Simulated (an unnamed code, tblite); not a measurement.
**Fac-CrBr3(PH3)3 (Br3CrH9P3): spin-state energies by level**

Aim: set other spin states of fac-CrBr3(PH3)3 (Br3CrH9P3) against its quartet, on many levels of theory.

Program: unnamed code, Gaussian basis. Level of theory: as each input shows. These are calculated values, not measurements.

Plan: doublet, relaxed (GFN1-xTB, GFN2-xTB, PBE0-D4/def2-TZVP, PBE-D4/def2-TZVP, r2SCAN-D4/def2-TZVP, HSE06-D4/def2-TZVP, B3LYP-D4/def2-TZVP, HF/STO-3G, MP2/def2-TZVP); the quartet's energies come from earlier runs.

2 further runs of the same task are left out: 2 set aside as unsound or not needed.

**1. The structure**

The geometry is that of the quartet, from an earlier relaxation (PBE0-D4/def2-SVP).

16 atoms, charge 0, spin multiplicity 4.

Atoms are counted from 1 here; the program's logs count them from 0.

Bond lengths: Cr1–Br2 2.439 Å, Cr1–P3 2.428 Å, Cr1–Br7 2.439 Å, Cr1–P8 2.428 Å, Cr1–Br12 2.439 Å, Cr1–P13 2.428 Å, P3–H4 1.423 Å, P3–H5 1.423 Å, P3–H6 1.410 Å, P8–H9 1.410 Å, P8–H10 1.423 Å, P8–H11 1.423 Å, P13–H14 1.410 Å, P13–H15 1.423 Å, P13–H16 1.422 Å. Angles: Br2–Cr1–P3 172.6°, Br2–Cr1–Br7 103.1°, Br2–Cr1–P8 81.6°, Br2–Cr1–Br12 103.1°, Br2–Cr1–P13 81.3°, P3–Cr1–Br7 81.3°, P3–Cr1–P8 93.5°, P3–Cr1–Br12 81.5°, P3–Cr1–P13 93.5°, Br7–Cr1–P8 172.6°, Br7–Cr1–Br12 103.1°, Br7–Cr1–P13 81.6°, P8–Cr1–Br12 81.3°, P8–Cr1–P13 93.5°, Br12–Cr1–P13 172.6°, Cr1–P3–H4 120.9°, Cr1–P3–H5 120.7°, Cr1–P3–H6 112.4° and more.

Formally the metal is d3. No spin-orbit coupling is included.

**2. Relaxing the doublet**

File in.yaml:

```yaml
crystal:
  periodic: [false, false, false]
  atoms:
    - {symbol: Cr, position_ang: [0.528738, 0.562759, 0.581493]}
    - {symbol: Br, position_ang: [0.374199, 0.042710, 2.959138]}
    - {symbol: P, position_ang: [0.487766, 0.838429, -1.830741]}
    - {symbol: H, position_ang: [-0.721673, 1.156305, -2.509926]}
    - {symbol: H, position_ang: [0.948523, -0.199388, -2.687604]}
    - {symbol: H, position_ang: [1.304666, 1.903073, -2.264401]}
    - {symbol: Br, position_ang: [2.931275, 0.526804, 0.164957]}
    - {symbol: P, position_ang: [-1.887974, 0.400036, 0.754394]}
    - {symbol: H, position_ang: [-2.408352, 1.201865, 1.791400]}
    - {symbol: H, position_ang: [-2.517344, -0.840465, 1.055270]}
    - {symbol: H, position_ang: [-2.721868, 0.807727, -0.323737]}
    - {symbol: Br, position_ang: [-0.008668, 2.940297, 0.501332]}
    - {symbol: P, position_ang: [0.832281, -1.843075, 0.451751]}
    - {symbol: H, position_ang: [1.857535, -2.302987, 1.303825]}
    - {symbol: H, position_ang: [1.219680, -2.466189, -0.767409]}
    - {symbol: H, position_ang: [-0.218773, -2.727911, 0.820248]}
basis:
  gaussian: {orbitals: def2-SVP}
magnetization: {spin_polarized: true, initial_magnetization: 1}
hamiltonian: {xc: pbe0, dispersion: d4}
scf: {lower_state_search: "off"}
output: {orbitals: {seedname: orbitals}}
relax: {f_tol: 0.03, max_steps: 70}
```

Launch:

```
$ dft run in.yaml --threads 4 --pin off --events-out ev --progress --plain --max-ram 9574MiB
```

The log of the run:

```text
Functional definition: PBE0
  name "PBE0"
  cite "Adamo & Barone, J. Chem. Phys. 110, 6158 (1999) doi:10.1063/1.478522"
  cite "Perdew, Burke & Ernzerhof, Phys. Rev. Lett. 77, 3865 (1996) doi:10.1103/PhysRevLett.77.3865"
  parent pbe
  parameter a = 0.25
  parameter kappa = 0.804
  parameter beta = 0.06672455060314922
  exchange = (1 - a)*pbe_x(kappa = kappa, mu = beta*pi^2/3) + a*exact_x
  correlation = pbe_c(beta = beta)
these checks for a lower state are left out or cut short: stability, starts, cluster_reference, orbital_swaps, neighbouring_geometries, increment
2413 factors; integrals over basis functions are off by at most 2.8e-4 eV
mean field evaluation 1: about -266471.3067 eV, gradient 8.8e1 eV
mean field evaluation 2: about -266287.0525 eV, gradient 1.6e2 eV
mean field evaluation 4: about -266471.4319 eV, gradient 8.1e1 eV
mean field evaluation 8: about -266497.5189 eV, gradient 1.3e0 eV
mean field evaluation 16: about -266498.4838 eV, gradient 2.1e-1 eV
mean field evaluation 32: about -266498.4993 eV, gradient 2.0e-5 eV
mean field -266498.49930527 eV, -9793.6392102979 hartree, gradient 2.8e-6 eV, S^2 1.761978; 0 other end points of the search recorded, 0 dependent functions left out
the calculation of the forces begins
reference -266498.49935424 eV, -9793.6392120974 hartree; 92, 91 occupied and 134, 135 virtual orbitals, 2413 factors
relax step   1: F+E_penalty+E_count = -266499.28325136 eV  Δ(F+E_penalty+E_count) = +0.000e0 eV  max|allowed force component| = 1.399e-1 eV/Å  Δτ_max = 0.0000 Å  (132 SCF iters, accepted)
these checks for a lower state are left out or cut short: stability, starts, cluster_reference, orbital_swaps, neighbouring_geometries, increment
2413 factors; integrals over basis functions are off by at most 2.7e-4 eV
mean field -266498.49865258 eV, -9793.6391863120 hartree, gradient 2.1e-6 eV, S^2 1.761245; 0 other end points of the search recorded, 0 dependent functions left out
the calculation of the forces begins
reference -266498.49870154 eV, -9793.6391881111 hartree; 92, 91 occupied and 134, 135 virtual orbitals, 2413 factors
relax step   2: F+E_penalty+E_count = -266499.28827535 eV  Δ(F+E_penalty+E_count) = -5.024e-3 eV  max|allowed force component| = 5.216e-2 eV/Å  Δτ_max = 0.0165 Å  (51 SCF iters, accepted)
these checks for a lower state are left out or cut short: stability, starts, cluster_reference, orbital_swaps, neighbouring_geometries, increment
2413 factors; integrals over basis functions are off by at most 2.7e-4 eV
mean field -266498.49812882 eV, -9793.6391670643 hartree, gradient 2.6e-6 eV, S^2 1.761295; 0 other end points of the search recorded, 0 dependent functions left out
the calculation of the forces begins
reference -266498.49817766 eV, -9793.6391688590 hartree; 92, 91 occupied and 134, 135 virtual orbitals, 2413 factors
relax step   3: F+E_penalty+E_count = -266499.28881329 eV  Δ(F+E_penalty+E_count) = -5.379e-4 eV  max|allowed force component| = 3.787e-2 eV/Å  Δτ_max = 0.0206 Å  (51 SCF iters, accepted)
these checks for a lower state are left out or cut short: stability, starts, cluster_reference, orbital_swaps, neighbouring_geometries, increment
2413 factors; integrals over basis functions are off by at most 2.7e-4 eV
mean field evaluation 64: about -266498.4962 eV, gradient 6.0e-4 eV
mean field -266498.49617133 eV, -9793.6390951277 hartree, gradient 1.8e-6 eV, S^2 1.761620; 0 other end points of the search recorded, 0 dependent functions left out
the calculation of the forces begins
reference -266498.49622021 eV, -9793.6390969240 hartree; 92, 91 occupied and 134, 135 virtual orbitals, 2413 factors
relax step   4: F+E_penalty+E_count = -266499.28662364 eV  Δ(F+E_penalty+E_count) = +2.190e-3 eV  max|allowed force component| = 5.247e-2 eV/Å  Δτ_max = 0.0385 Å  (53 SCF iters, rejected (line search))
these checks for a lower state are left out or cut short: stability, starts, cluster_reference, orbital_swaps, neighbouring_geometries, increment
2413 factors; integrals over basis functions are off by at most 2.7e-4 eV
mean field -266498.49904918 eV, -9793.6392008869 hartree, gradient 5.4e-6 eV, S^2 1.761373; 0 other end points of the search recorded, 0 dependent functions left out
the calculation of the forces begins
reference -266498.49909806 eV, -9793.6392026829 hartree; 92, 91 occupied and 134, 135 virtual orbitals, 2413 factors
relax step   5: F+E_penalty+E_count = -266499.28945651 eV  Δ(F+E_penalty+E_count) = -6.432e-4 eV  max|allowed force component| = 6.942e-3 eV/Å  Δτ_max = 0.0101 Å  (45 SCF iters, accepted)
Total energy: -266499.28950538 eV, -9793.6682496165 hartree
Atom 0 at     0.534815     0.568534     0.593717 Å, force    -0.006214    -0.006942    -0.001947 eV/Å
Atom 1 at     0.377057     0.051557     2.956279 Å, force    -0.001350    -0.001082     0.002828 eV/Å
Atom 2 at     0.480971     0.828490    -1.809313 Å, force    -0.000537     0.000728     0.001487 eV/Å
Atom 3 at    -0.734596     1.140001    -2.480034 Å, force     0.000096     0.001057     0.001033 eV/Å
Atom 4 at     0.929020    -0.218764    -2.661606 Å, force     0.000225    -0.000422    -0.000555 eV/Å
Atom 5 at     1.292918     1.885054    -2.271840 Å, force     0.000120    -0.000861     0.001077 eV/Å
Atom 6 at     2.925064     0.536274     0.179050 Å, force     0.004331    -0.001782    -0.001821 eV/Å
Atom 7 at    -1.865189     0.398231     0.748678 Å, force     0.004400     0.000289    -0.000398 eV/Å
Atom 8 at    -2.418017     1.195207     1.773091 Å, force     0.000440     0.000072    -0.000590 eV/Å
Atom 9 at    -2.488593    -0.846488     1.042729 Å, force     0.001334    -0.000203     0.000963 eV/Å
Atom 10 at    -2.690061     0.793111    -0.341227 Å, force    -0.000481    -0.000368    -0.000096 eV/Å
Atom 11 at     0.008151     2.935375     0.509108 Å, force    -0.001860     0.003932    -0.001890 eV/Å
Atom 12 at     0.826746    -1.820300     0.448165 Å, force     0.000358     0.004942    -0.000946 eV/Å
Atom 13 at     1.846407    -2.312081     1.289961 Å, force    -0.000572     0.000245     0.000436 eV/Å
Atom 14 at     1.206873    -2.431727    -0.779219 Å, force     0.000627     0.001040     0.000254 eV/Å
Atom 15 at    -0.231557    -2.702485     0.802450 Å, force    -0.000917    -0.000645     0.000166 eV/Å
Dipole moment:    -1.010843    -1.075817    -1.113727 e Å
Checks for a lower state left out: stability, starts, cluster_reference, orbital_swaps, neighbouring_geometries, increment
```

It took 2.9 min on 4 threads of Intel Xeon Platinum 8259CL at 2.50GHz, shared host; peak memory 1.9 GiB.

The steps of the relaxation: (the energy doesn't fall at every step)

```tsv
step	energy from step 1 (eV)	largest force component (eV/Å)
1	0.0000	0.1399
2	-0.0050	0.0522
3	-0.0056	0.0379
4	-0.0034	0.0525
5	-0.0062	0.0069
```

Distances of close pairs at the start and the end, largest changes first:

```tsv
bond	before (Å)	after (Å)	change (Å)
Cr1–P13	2.428	2.411	-0.017
Cr1–P8	2.428	2.411	-0.017
Cr1–Br2	2.439	2.424	-0.015
Cr1–Br12	2.439	2.426	-0.013
Cr1–Br7	2.439	2.426	-0.012
Cr1–P3	2.428	2.418	-0.011
P13–H14	1.410	1.411	+0.001
P8–H9	1.410	1.411	+0.000
```

**3. Doublet, first pass, PBE0-D4/def2-SVP**

start.molden holds the orbitals of an earlier run on this state, given as this run's starting guess.

File in.yaml:

```yaml
crystal:
  periodic: [false, false, false]
  atoms:
    - {symbol: Cr, position_ang: [0.534815, 0.568534, 0.593717]}
    - {symbol: Br, position_ang: [0.377057, 0.051557, 2.956279]}
    - {symbol: P, position_ang: [0.480971, 0.828490, -1.809313]}
    - {symbol: H, position_ang: [-0.734596, 1.140001, -2.480034]}
    - {symbol: H, position_ang: [0.929020, -0.218764, -2.661606]}
    - {symbol: H, position_ang: [1.292918, 1.885054, -2.271840]}
    - {symbol: Br, position_ang: [2.925064, 0.536274, 0.179050]}
    - {symbol: P, position_ang: [-1.865189, 0.398231, 0.748678]}
    - {symbol: H, position_ang: [-2.418017, 1.195207, 1.773091]}
    - {symbol: H, position_ang: [-2.488593, -0.846488, 1.042729]}
    - {symbol: H, position_ang: [-2.690061, 0.793111, -0.341227]}
    - {symbol: Br, position_ang: [0.008151, 2.935375, 0.509108]}
    - {symbol: P, position_ang: [0.826746, -1.820300, 0.448165]}
    - {symbol: H, position_ang: [1.846407, -2.312081, 1.289961]}
    - {symbol: H, position_ang: [1.206873, -2.431727, -0.779219]}
    - {symbol: H, position_ang: [-0.231557, -2.702485, 0.802450]}
basis:
  gaussian: {orbitals: def2-SVP, initial_orbitals: start.molden}
magnetization: {spin_polarized: true, initial_magnetization: 1}
hamiltonian: {xc: pbe0, dispersion: d4}
output: {orbitals: {seedname: orbitals}}
```

Same command.

The log of the run:

```text
Functional definition: PBE0
  name "PBE0"
  cite "Adamo & Barone, J. Chem. Phys. 110, 6158 (1999) doi:10.1063/1.478522"
  cite "Perdew, Burke & Ernzerhof, Phys. Rev. Lett. 77, 3865 (1996) doi:10.1103/PhysRevLett.77.3865"
  parent pbe
  parameter a = 0.25
  parameter kappa = 0.804
  parameter beta = 0.06672455060314922
  exchange = (1 - a)*pbe_x(kappa = kappa, mu = beta*pi^2/3) + a*exact_x
  correlation = pbe_c(beta = beta)
2218 factors; integrals over basis functions are off by at most 9.8e-4 eV
mean field evaluation 1: about -266498.3007 eV, gradient 3.8e-1 eV
mean field evaluation 2: about -266498.4989 eV, gradient 3.4e-4 eV
mean field evaluation 4: about -266498.4989 eV, gradient 9.0e-6 eV
mean field evaluation 8: about -266468.3428 eV, gradient 8.6e1 eV
mean field evaluation 16: about -266498.4949 eV, gradient 1.5e-1 eV
mean field evaluation 32: about -266498.4975 eV, gradient 1.6e-2 eV
mean field evaluation 64: about -266498.4976 eV, gradient 5.7e-2 eV
mean field evaluation 96: about -266498.4662 eV, gradient 3.0e-1 eV
mean field -266498.49894883 eV, -9793.6391971990 hartree, gradient 9.0e-6 eV, S^2 1.761373; 7 other end points of the search recorded, 0 dependent functions left out
reference -266498.49899770 eV, -9793.6391989950 hartree; 92, 91 occupied and 134, 135 virtual orbitals, 2218 factors
Total energy: -266499.28940503 eV, -9793.6682459285 hartree
```

It took 4.4 min on 4 threads of Intel Xeon Platinum 8259CL at 2.50GHz, shared host; peak memory 2.1 GiB.

Report: HOMO -6.40 eV, LUMO -2.54 eV (over both spins); ⟨S²⟩ 1.761 (pure: 0.75). Doubts: spin contamination.

**4. Doublet, GFN1-xTB**

Tight binding, by tblite at 300 K electronic temperature and without a spin-polarisation term:

```python
tblite.interface.Calculator('GFN1-xTB', numbers, positions, charge=0, uhf=1).singlepoint()
```

Energy -718.2519 eV.

**5. Doublet, GFN2-xTB**

Tight binding, by tblite at 300 K electronic temperature and without a spin-polarisation term:

```python
tblite.interface.Calculator('GFN2-xTB', numbers, positions, charge=0, uhf=1).singlepoint()
```

Energy -723.1010 eV.

**6. Doublet, PBE0-D4/def2-TZVP**

in.yaml, as its differences from that of step 3:

```diff
@@ -20,5 +20,6 @@
 basis:
-  gaussian: {orbitals: def2-SVP, initial_orbitals: start.molden}
+  gaussian: {orbitals: def2-TZVP, initial_orbitals: start.molden}
 magnetization: {spin_polarized: true, initial_magnetization: 1}
 hamiltonian: {xc: pbe0, dispersion: d4}
+scf: {omitted_lower_state_checks: [starts]}
 output: {orbitals: {seedname: orbitals}}
```

Same command.

The log of the run:

```text
Functional definition: PBE0
  name "PBE0"
  cite "Adamo & Barone, J. Chem. Phys. 110, 6158 (1999) doi:10.1063/1.478522"
  cite "Perdew, Burke & Ernzerhof, Phys. Rev. Lett. 77, 3865 (1996) doi:10.1103/PhysRevLett.77.3865"
  parent pbe
  parameter a = 0.25
  parameter kappa = 0.804
  parameter beta = 0.06672455060314922
  exchange = (1 - a)*pbe_x(kappa = kappa, mu = beta*pi^2/3) + a*exact_x
  correlation = pbe_c(beta = beta)
these checks for a lower state are left out or cut short: starts
2485 factors; integrals over basis functions are off by at most 7.2e-4 eV
mean field evaluation 1: about -266533.7971 eV, gradient 1.7e2 eV
mean field evaluation 2: about -266537.1753 eV, gradient 6.1e0 eV
mean field evaluation 4: about -266537.7021 eV, gradient 5.4e-1 eV
mean field evaluation 8: about -266537.7051 eV, gradient 9.6e-4 eV
mean field -266537.70512214 eV, -9795.0799974934 hartree, gradient 8.7e-6 eV, S^2 1.761624; 0 other end points of the search recorded, 0 dependent functions left out
reference -266537.70516474 eV, -9795.0799990589 hartree; 92, 91 occupied and 262, 263 virtual orbitals, 2485 factors
Total energy: -266538.49557207 eV, -9795.1090459923 hartree
Checks for a lower state left out: starts
```

It took 1.9 min on 4 threads of Intel Xeon Platinum 8259CL at 2.50GHz, shared host; peak memory 3.1 GiB.

From the report: HOMO -6.54 eV, LUMO -2.71 eV (over both spins); ⟨S²⟩ 1.762 (pure: 0.75). Doubts: spin contamination.

**7. Doublet, PBE-D4/def2-TZVP**

in.yaml, as its differences from that of step 6:

```diff
@@ -22,3 +22,3 @@
 magnetization: {spin_polarized: true, initial_magnetization: 1}
-hamiltonian: {xc: pbe0, dispersion: d4}
+hamiltonian: {xc: pbe, dispersion: d4}
 scf: {omitted_lower_state_checks: [starts]}
```

Same command.

The log of the run:

```text
Functional definition: PBE
  name "PBE"
  cite "Perdew, Burke & Ernzerhof, Phys. Rev. Lett. 77, 3865 (1996) doi:10.1103/PhysRevLett.77.3865"
  parent pbe
  parameter kappa = 0.804
  parameter beta = 0.06672455060314922
  exchange = pbe_x(kappa = kappa, mu = beta*pi^2/3)
  correlation = pbe_c(beta = beta)
these checks for a lower state are left out or cut short: starts
2763 factors; their error is unknown
mean field evaluation 1: about -266527.5346 eV, gradient 1.4e1 eV
mean field evaluation 2: about -266527.9653 eV, gradient 7.1e-1 eV
mean field evaluation 4: about -266527.8960 eV, gradient 1.2e-1 eV
mean field evaluation 8: about -266527.8965 eV, gradient 4.7e-2 eV
mean field evaluation 16: about -266527.8966 eV, gradient 9.0e-4 eV
mean field -266527.89663949 eV, -9794.7195424044 hartree, gradient 7.6e-6 eV, S^2 1.756313; 0 other end points of the search recorded, 0 dependent functions left out
reference -266527.89669695 eV, -9794.7195445161 hartree; 92, 91 occupied and 262, 263 virtual orbitals, 2763 factors
Total energy: -266528.79728056 eV, -9794.7526403532 hartree
Checks for a lower state left out: starts
```

It took 58 s on 4 threads of Intel Xeon Platinum 8259CL at 2.50GHz, shared host; peak memory 2.4 GiB.

From the report: HOMO -4.61 eV, LUMO -3.96 eV (over both spins); ⟨S²⟩ 1.756 (pure: 0.75). Doubts: spin contamination.

**8. Doublet, r2SCAN-D4/def2-TZVP**

in.yaml, as its differences from that of step 7:

```diff
@@ -22,3 +22,3 @@
 magnetization: {spin_polarized: true, initial_magnetization: 1}
-hamiltonian: {xc: pbe, dispersion: d4}
+hamiltonian: {xc: r2scan, dispersion: d4}
 scf: {omitted_lower_state_checks: [starts]}
```

The command is unchanged.

The log of the run:

```text
Functional definition: r2SCAN
  name "r2SCAN"
  cite "Furness, Kaplan, Ning, Perdew & Sun, J. Phys. Chem. Lett. 11, 8208 (2020) doi:10.1021/acs.jpclett.0c02405"
  cite "Furness, Kaplan, Ning, Perdew & Sun, J. Phys. Chem. Lett. 11, 9248 (2020) doi:10.1021/acs.jpclett.0c03077"
  parent r2scan
  parameter k0 = 0.174
  parameter k1 = 0.065
  parameter a1 = 4.9479
  exchange = r2scan_x(k0 = k0, k1 = k1, a1 = a1)
  correlation = r2scan_c
these checks for a lower state are left out or cut short: starts
2763 factors; their error is unknown
mean field evaluation 1: about -266575.0180 eV, gradient 1.0e1 eV
mean field evaluation 2: about -266575.1957 eV, gradient 3.2e-1 eV
mean field evaluation 4: about -266575.1024 eV, gradient 7.8e-2 eV
mean field evaluation 8: about -266575.1030 eV, gradient 1.3e-3 eV
mean field evaluation 16: about -266575.1030 eV, gradient 6.0e-5 eV
mean field -266575.10300662 eV, -9796.4543443985 hartree, gradient 7.2e-6 eV, S^2 1.764231; 0 other end points of the search recorded, 0 dependent functions left out
reference -266575.10302554 eV, -9796.4543450940 hartree; 92, 91 occupied and 262, 263 virtual orbitals, 2763 factors
Total energy: -266575.32359759 eV, -9796.4624509671 hartree
Checks for a lower state left out: starts
```

It took 1.8 min on 4 threads of Intel Xeon Platinum 8259CL at 2.50GHz, shared host; peak memory 2.6 GiB.

HOMO -5.09 eV, LUMO -3.76 eV (over both spins); ⟨S²⟩ 1.764 (pure: 0.75). Doubts: spin contamination.

**9. Doublet, HSE06-D4/def2-TZVP**

in.yaml, as its differences from that of step 8:

```diff
@@ -22,3 +22,3 @@
 magnetization: {spin_polarized: true, initial_magnetization: 1}
-hamiltonian: {xc: r2scan, dispersion: d4}
+hamiltonian: {xc: hse06, dispersion: d4}
 scf: {omitted_lower_state_checks: [starts]}
```

Same command.

The log of the run:

```text
Functional definition: HSE06
  name "HSE06"
  cite "Heyd, Scuseria & Ernzerhof, J. Chem. Phys. 118, 8207 (2003) doi:10.1063/1.1564060"
  cite "Krukau, Vydrov, Izmaylov & Scuseria, J. Chem. Phys. 125, 224106 (2006) doi:10.1063/1.2404663"
  cite "Heyd & Scuseria, J. Chem. Phys. 120, 7274 (2004) doi:10.1063/1.1668634"
  cite "Ernzerhof & Perdew, J. Chem. Phys. 109, 3313 (1998) doi:10.1063/1.476928"
  cite "Perdew, Burke & Ernzerhof, Phys. Rev. Lett. 77, 3865 (1996) doi:10.1103/PhysRevLett.77.3865"
  parent pbe
  parameter a = 0.25
  parameter omega = 0.11/bohr
  # The whole range is PBE's own exchange, as in plane waves. The composition of these papers is wPBEh.
  exchange = pbe_x - a*pbe_x_sr(omega) + a*exact_x_sr(omega)
  correlation = pbe_c
these checks for a lower state are left out or cut short: starts
2485 factors; integrals over basis functions are off by at most 7.2e-4 eV
153 factors; integrals over basis functions are off by at most 3.2e-7 eV
mean field evaluation 1: about -266536.9385 eV, gradient 8.1e-1 eV
mean field evaluation 2: about -266537.2590 eV, gradient 6.1e-1 eV
mean field evaluation 4: about -266537.2598 eV, gradient 1.6e-3 eV
mean field evaluation 8: about -266537.2598 eV, gradient 1.3e-5 eV
mean field -266537.25976522 eV, -9795.0636309285 hartree, gradient 4.7e-6 eV, S^2 1.761938; 0 other end points of the search recorded, 0 dependent functions left out
reference -266537.25982201 eV, -9795.0636330152 hartree; 92, 91 occupied and 262, 263 virtual orbitals, 2485 factors
Total energy: -266538.01597795 eV, -9795.0914212337 hartree
Checks for a lower state left out: starts
```

Run time: 1.9 min. Hardware: 4 threads of Intel Xeon Platinum 8259CL at 2.50GHz, shared host; peak memory 3.3 GiB.

Report: HOMO -6.14 eV, LUMO -3.09 eV (over both spins); ⟨S²⟩ 1.762 (pure: 0.75). Doubts: spin contamination.

(Part 1 of 2 ends here.)
